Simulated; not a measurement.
**C₂H₄BN: inputs that go wrong**

3 inputs were typed for C₂H₄BN. Each is run as it stands; the log then has to tell whether the result can be used.

The runs use an electronic-structure code, Gaussian basis; the settings change from run to run.

1 further run of the same task is left out (it didn't finish).

**1. The molecule**

The geometry comes from an earlier relaxation with PBE0-D4 in a triple-zeta def2 set; it is a stationary point, not always the lowest conformer.

8 atoms, charge 0, spin multiplicity 1.

Atoms are counted from 1 here; the program's logs count them from 0.

Bond lengths: B1–C2 1.523 Å, B1–C4 1.749 Å, B1–H5 1.193 Å, B1–H6 1.193 Å, C2–N3 1.213 Å, C2–C4 1.602 Å, N3–C4 1.606 Å, C4–H7 1.081 Å, C4–H8 1.081 Å. Angles: C2–B1–C4 58.2°, C2–B1–H5 116.1°, C2–B1–H6 116.1°, C4–B1–H5 113.8°, C4–B1–H6 113.8°, H5–B1–H6 122.2°, B1–C2–N3 136.0°, B1–C2–C4 68.0°, N3–C2–C4 68.0°, C2–N3–C4 67.6°, B1–C4–C2 53.8°, B1–C4–N3 98.3°, B1–C4–H7 110.7°, B1–C4–H8 110.7°, C2–C4–N3 44.4°, C2–C4–H7 120.0°, C2–C4–H8 120.0°, N3–C4–H7 107.8° and more.

**2. Input 1**

in.yaml reads:

```yaml
crystal:
  periodic: [false, false, false]
  atoms:
    - {symbol: B, position_ang: [-0.821491, 0.368781, -0.446019]}
    - {symbol: C, position_ang: [-0.613854, -0.755295, 0.418654]}
    - {symbol: N, position_ang: [0.207064, -1.437636, 0.998844]}
    - {symbol: C, position_ang: [0.814011, -0.300421, 0.175284]}
    - {symbol: H, position_ang: [-1.372279, 0.418088, -1.497505]}
    - {symbol: H, position_ang: [-0.950843, 1.571242, 0.348821]}
    - {symbol: H, position_ang: [1.233915, 0.363928, 0.579885]}
    - {symbol: H, position_ang: [1.197045, -0.759374, -0.891807]}
basis:
  gaussian: {orbitals: def2-TZVPD, final_grid: {core_spheres: 8, valence_spheres: 7, degree: 23}}
hamiltonian: {xc: {name: wB97M-V}}
relax: {f_tol: 0.001, max_steps: 2}
```

On the command line:

```bash
$ dft run in.yaml --threads 2 --pin off --events-out ev --progress --plain --max-ram 4352MiB
```

Log:

```text
Functional definition: wB97M-V
  name "wB97M-V"
  cite "Mardirossian & Head-Gordon, J. Chem. Phys. 144, 214110 (2016) doi:10.1063/1.4952647"
  cite "Becke, J. Chem. Phys. 107, 8554 (1997) doi:10.1063/1.475007"
  cite "Vydrov & Van Voorhis, J. Chem. Phys. 133, 244103 (2010) doi:10.1063/1.3521275"
  # Of w^i u^j: cxij and so on, Table III.
  parameter omega = 0.3/bohr
  parameter cx = 0.15
  parameter cx01 = 1.007
  parameter cx10 = 0.259
  parameter css00 = 0.443
  parameter css04 = -1.437
  parameter css10 = -4.535
  parameter css20 = -3.390
  parameter css43 = 4.278
  parameter cos00 = 1.000
  parameter cos10 = 1.358
  parameter cos20 = 2.924
  parameter cos21 = -8.812
  parameter cos60 = -1.390
  parameter cos61 = 9.142
  parameter b = 6.0
  parameter c = 0.01
  gx(w, u) = 1 - cx + cx01*u + cx10*w
  gss(w, u) = css00 + css04*u^4 + css10*w + css20*w^2 + css43*w^4*u^3
  gos(w, u) = cos00 + cos10*w + (cos20 + cos21*u)*w^2 + (cos60 + cos61*u)*w^6
  exchange = spin_sum(e_x_unif_sr(omega)*gx(b97_w, b97_u_x)) + cx*exact_x_sr(omega) + exact_x_lr(omega)
  correlation = spin_sum(e_c_pw_mod_same_spin*gss(b97_w, b97_u_same))
      + integral(e_c_pw_mod_opposite_spin*gos(b97_w_opposite, b97_u_opposite)) + vv10(b, c)
896 factors; their error is unknown
394 factors; integrals over basis functions are off by at most 5.2e-7 eV
mean field evaluation 1: about -4297.7864 eV, gradient 3.3e1 eV
mean field evaluation 2: about -4298.9377 eV, gradient 2.6e1 eV
mean field evaluation 4: about -4300.3647 eV, gradient 2.6e0 eV
mean field evaluation 8: about -4300.3820 eV, gradient 4.8e-2 eV
mean field evaluation 16: about -4300.3709 eV, gradient 1.2e-4 eV
mean field -4300.37085180 eV, -158.0357139075 hartree, gradient 4.8e-5 eV, S^2 0.000000; 0 other end points of the search recorded, 0 dependent functions left out
the calculation of the forces begins
reference -4300.37090692 eV, -158.0357159334 hartree; 14, 14 occupied and 170, 170 virtual orbitals, 896 factors
relax step   1: F+E_penalty+E_count = -4300.37085180 eV  Δ(F+E_penalty+E_count) = +0.000e0 eV  max|allowed force component| = 1.081e1 eV/Å  Δτ_max = 0.0000 Å  (31 SCF iters, accepted)
these checks for a lower state are left out or cut short: starts, cluster_reference, orbital_swaps, neighbouring_geometries, increment
896 factors; their error is unknown
394 factors; integrals over basis functions are off by at most 5.1e-7 eV
mean field -4302.44936232 eV, -158.1120977602 hartree, gradient 2.6e-5 eV, S^2 0.000000; 0 other end points of the search recorded, 0 dependent functions left out
the calculation of the forces begins
reference -4302.44941546 eV, -158.1120997131 hartree; 14, 14 occupied and 170, 170 virtual orbitals, 896 factors
relax step   2: F+E_penalty+E_count = -4302.44936232 eV  Δ(F+E_penalty+E_count) = -2.079e0 eV  max|allowed force component| = 2.339e0 eV/Å  Δτ_max = 0.1861 Å  (40 SCF iters, accepted)
Error: geometry relaxation did not converge after 2 steps: max|allowed force component| = 2.34e0 eV/Å (threshold 1.0e-3). Raise `relax.max_steps` over both its present limit and 2, loosen `relax.f_tol`, or start from a geometry closer to equilibrium. Where this run's directory can be resumed (`checkpoint.write`), a resume goes on for up to `relax.max_steps` more
```

It took 10 s on 2 threads of Arm Neoverse V2, shared host; peak memory 0.44 GiB.

**Diagnosis.** The run did not converge. The relaxation is allowed too few steps for its threshold. The start was also shaken off the relaxed geometry, so there is far to go. Its coordinates are also moved off the relaxed structure. Fix: raise relax.max_steps.

**3. Input 2**

in.yaml reads:

```yaml
crystal:
  periodic: [false, false, false]
  atoms:
    - {symbol: B, position_ang: [-0.711314, 0.574904, -0.349230]}
    - {symbol: C, position_ang: [-0.740828, -0.648102, 0.603788]}
    - {symbol: N, position_ang: [0.214084, -1.389138, 0.994609]}
    - {symbol: C, position_ang: [0.784218, -0.217682, 0.112170]}
    - {symbol: H, position_ang: [-1.082519, 0.361543, -1.382906]}
    - {symbol: H, position_ang: [-0.885263, 1.614170, 0.185620]}
    - {symbol: H, position_ang: [1.346036, 0.428413, 0.668101]}
    - {symbol: H, position_ang: [1.184303, -0.690809, -0.720886]}
basis:
  gaussian: {orbitals: def2-TZVP}
hamiltonian: {xc: {name: wB97X-D}}
```

The command is unchanged.

Log:

```text
Error: YAML parse error: error: line 14 column 19: hamiltonian.xc: no functional is named "wB97X-D"; the names, which are not case-sensitive, are SVWN5, SPW92, PBE, PBE0, PBEsol, revPBE, revPBE0, RPBE, rPW86-PBE, HSE06, wPBEh, LC-wPBE, HISS, HF, BLYP, B3LYP, B3LYP5, BHLYP, CAM-B3LYP, r2SCAN, r2SCANh, r2SCAN0, r2SCAN50, B97, wB97, wB97X, wB97X-V, B97M-V, wB97M-V, B2PLYP, B2GP-PLYP, PBE0-DH, PBE-QIDH
  --> <input>:14:19
   |
12 | basis:
13 |   gaussian: {orbitals: def2-TZVP}
14 | hamiltonian: {xc: {name: wB97X-D}}
   |                   ^ hamiltonian.xc: no functional is named "wB97X-D"; the names, which are not case-sensitive, are SVWN5, SPW92, PBE, PBE0, PBEsol, revPBE, revPBE0, RPBE, rPW86-PBE, HSE06, wPBEh, LC-wPBE, HISS, HF, BLYP, B3LYP, B3LYP5, BHLYP, CAM-B3LYP, r2SCAN, r2SCANh, r2SCAN0, r2SCAN50, B97, wB97, wB97X, wB97X-V, B97M-V, wB97M-V, B2PLYP, B2GP-PLYP, PBE0-DH, PBE-QIDH
```

It took 0.05 s on 2 threads of Arm Neoverse V2, shared host.

What is wrong: The program refused the input. The method's name isn't one that the program takes here. Its coordinates are also moved off the relaxed structure. Fix: name a functional that the program knows.

**4. Input 3**

in.yaml reads:

```yaml
crystal:
  periodic: [false, false, false]
  atoms:
    - {symbol: B, position_ang: [-0.741354, 0.553566, -0.339332]}
    - {symbol: C, position_ang: [-0.694064, -0.676222, 0.557028]}
    - {symbol: N, position_ang: [0.172349, -1.401292, 0.997966]}
    - {symbol: C, position_ang: [0.766932, -0.228026, 0.076068]}
    - {symbol: H, position_ang: [-1.084119, 0.368099, -1.466914]}
    - {symbol: H, position_ang: [-0.908936, 1.598377, 0.211670]}
    - {symbol: H, position_ang: [1.368951, 0.413995, 0.704127]}
    - {symbol: H, position_ang: [1.212339, -0.685699, -0.796413]}
basis:
  gaussian: {orbitals: aug-pcseg-2, nuclear_model: gaussian}
magnetization: {spin_polarized: true, initial_magnetization: 2}
hamiltonian: {xc: {name: r2SCAN}, dispersion: d3bj}
scf: {max_iter: 3}
output: {forces: true}
```

Same command.

Log:

```text
Error: invalid value for `basis.gaussian`: such a run doesn't read scf.max_iter; remove what it names
```

Run time: 0.05 s. Hardware: 2 threads of Arm Neoverse V2, shared host.

What is wrong: The program refused the input. The input holds a key that doesn't belong there. It also asks for charge 0 and multiplicity 3, another species or state than the molecule above. 

**5. Summary**

```
input               level          ended                                                      cause    time
    1  wB97M-V/def2-TZVPD  not converged  the relaxation is allowed too few steps for its threshold    10 s
    2   wB97X-D/def2-TZVP        refused    the method's name isn't one that the program takes here  0.05 s
    3  r2SCAN/aug-pcseg-2        refused            the input holds a key that doesn't belong there  0.05 s
```

In words: 1 not converged, 2 refused. A refusal costs next to no computing time.
